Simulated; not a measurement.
**LiLuSe2: structure and electronic properties**

Aim: for LiLuSe2, find the equilibrium cell.

Method: DFT PBE, scalar-relativistic, plane waves, PAW.

## Step 1: The starting structure

Symmetry: Fd-3m, No. 227, cubic system. The conventional cell has a = 11.248 Å, b = 11.248 Å, c = 11.248 Å, α = 90.00°, β = 90.00°, γ = 90.00°. Around Li (site symmetry -3m) lie 6 Se at 2.85 Å. Lu (site symmetry -3m) is surrounded by 6 Se at 2.78 Å. Around Se (site symmetry 3m) lie 3 Lu at 2.78 Å and 3 Li at 2.85 Å.

Structure file:

```cif
data_structure
_symmetry_space_group_name_H-M 'P 1'
_symmetry_Int_Tables_number 1
_cell_length_a 7.9534
_cell_length_b 7.9534
_cell_length_c 7.9534
_cell_angle_alpha 60.000
_cell_angle_beta 60.000
_cell_angle_gamma 60.000
_cell_volume 355.75
loop_
_atom_site_label
_atom_site_type_symbol
_atom_site_fract_x
_atom_site_fract_y
_atom_site_fract_z
_atom_site_occupancy
Li1 Li 0.12500 0.12500 0.12500 1
Li2 Li 0.62500 0.12500 0.12500 1
Li3 Li 0.12500 0.12500 0.62500 1
Li4 Li 0.12500 0.62500 0.12500 1
Lu1 Lu 0.62500 0.62500 0.62500 1
Lu2 Lu 0.12500 0.62500 0.62500 1
Lu3 Lu 0.62500 0.62500 0.12500 1
Lu4 Lu 0.62500 0.12500 0.62500 1
Se1 Se 0.37812 0.37812 0.37812 1
Se2 Se 0.38436 0.87188 0.87188 1
Se3 Se 0.37812 0.37812 0.86564 1
Se4 Se 0.87188 0.38436 0.87188 1
Se5 Se 0.86564 0.37812 0.37812 1
Se6 Se 0.87188 0.87188 0.87188 1
Se7 Se 0.37812 0.86564 0.37812 1
Se8 Se 0.87188 0.87188 0.38436 1
```

(A quick probe on a coarse mesh, which set the mesh and smearing, is not shown.)

## Step 3: Relaxing cell and atoms

Contents of input.yaml:

```yaml
crystal:
  lattice:
    - [0.0, 5.6239, 5.6239]
    - [5.6239, 0.0, 5.6239]
    - [5.6239, 5.6239, 0.0]
  atoms:
    - { symbol: Li, position: [0.125, 0.125, 0.125] }
    - { symbol: Li, position: [0.625, 0.125, 0.125] }
    - { symbol: Li, position: [0.125, 0.125, 0.625] }
    - { symbol: Li, position: [0.125, 0.625, 0.125] }
    - { symbol: Lu, position: [0.625, 0.625, 0.625] }
    - { symbol: Lu, position: [0.125, 0.625, 0.625] }
    - { symbol: Lu, position: [0.625, 0.625, 0.125] }
    - { symbol: Lu, position: [0.625, 0.125, 0.625] }
    - { symbol: Se, position: [0.37812, 0.37812, 0.37812] }
    - { symbol: Se, position: [0.38436, 0.87188, 0.87188] }
    - { symbol: Se, position: [0.37812, 0.37812, 0.86564] }
    - { symbol: Se, position: [0.87188, 0.38436, 0.87188] }
    - { symbol: Se, position: [0.86564, 0.37812, 0.37812] }
    - { symbol: Se, position: [0.87188, 0.87188, 0.87188] }
    - { symbol: Se, position: [0.37812, 0.86564, 0.37812] }
    - { symbol: Se, position: [0.87188, 0.87188, 0.38436] }
basis:
  ecutwfc: 420
kpoints:
  mp_grid: { grid: [4, 4, 4] }
hamiltonian:
  xc: pbe
scf:
  occupations: { method: gaussian, width: 0.02 }
output:
  forces: true
  stress: true
  eigenvalues: true
relax:
  adjacent_minimum: "off"
  f_tol: 0.005
  max_steps: 80
  cell: { stress_tol: 0.05 }
```

Run with:

```sh
$ dft run input.yaml --threads 4 --pin off --max-ram 10240MiB --backend cpu --events-out ev --progress --plain --runs-dir out
```

Q: Predict the outcome of this session. Wanted: relaxed cell; volume.

As calculated:

| quantity | value |
| --- | --- |
| relaxed cell (conventional) | a = 11.278 Å, b = 11.278 Å, c = 11.278 Å, α = 90.00°, β = 90.00°, γ = 90.00° |
| space group (0.01 Å) | Fd-3m (No. 227) |
| volume | 22.41 Å³/atom |

In words: Relaxation raised the volume by 0.8 %. Against the measured lattice constant a of LiLuSe2, 11.2478 Å (powder; “LiYbSe2: Frustrated Magnetism in a New Pyrochlore Lattice”, 2022, arxiv:2206.00565), the calculated 11.278 Å is off by +0.3 %. That is the cell relaxed with PBE, without thermal expansion or zero-point motion. These runs have no spin-orbit coupling; with Lu it would split and shift bands.

**Sources of the measured values.**

From “LiYbSe2: Frustrated Magnetism in a New Pyrochlore Lattice”, 2022, arxiv:2206.00565, for a powder of LiLuSe2: lattice constant a 11.2478 ± 0.0005 Å.

Wall-clock times with 16 atoms in the input: PBE single point, 9.9 s; PBE cell relaxation, 66 s. They ran on 4 threads of Arm Neoverse V1. This isn't a like-for-like benchmark. The hosts were shared, so the times are rough. The program was a development build.
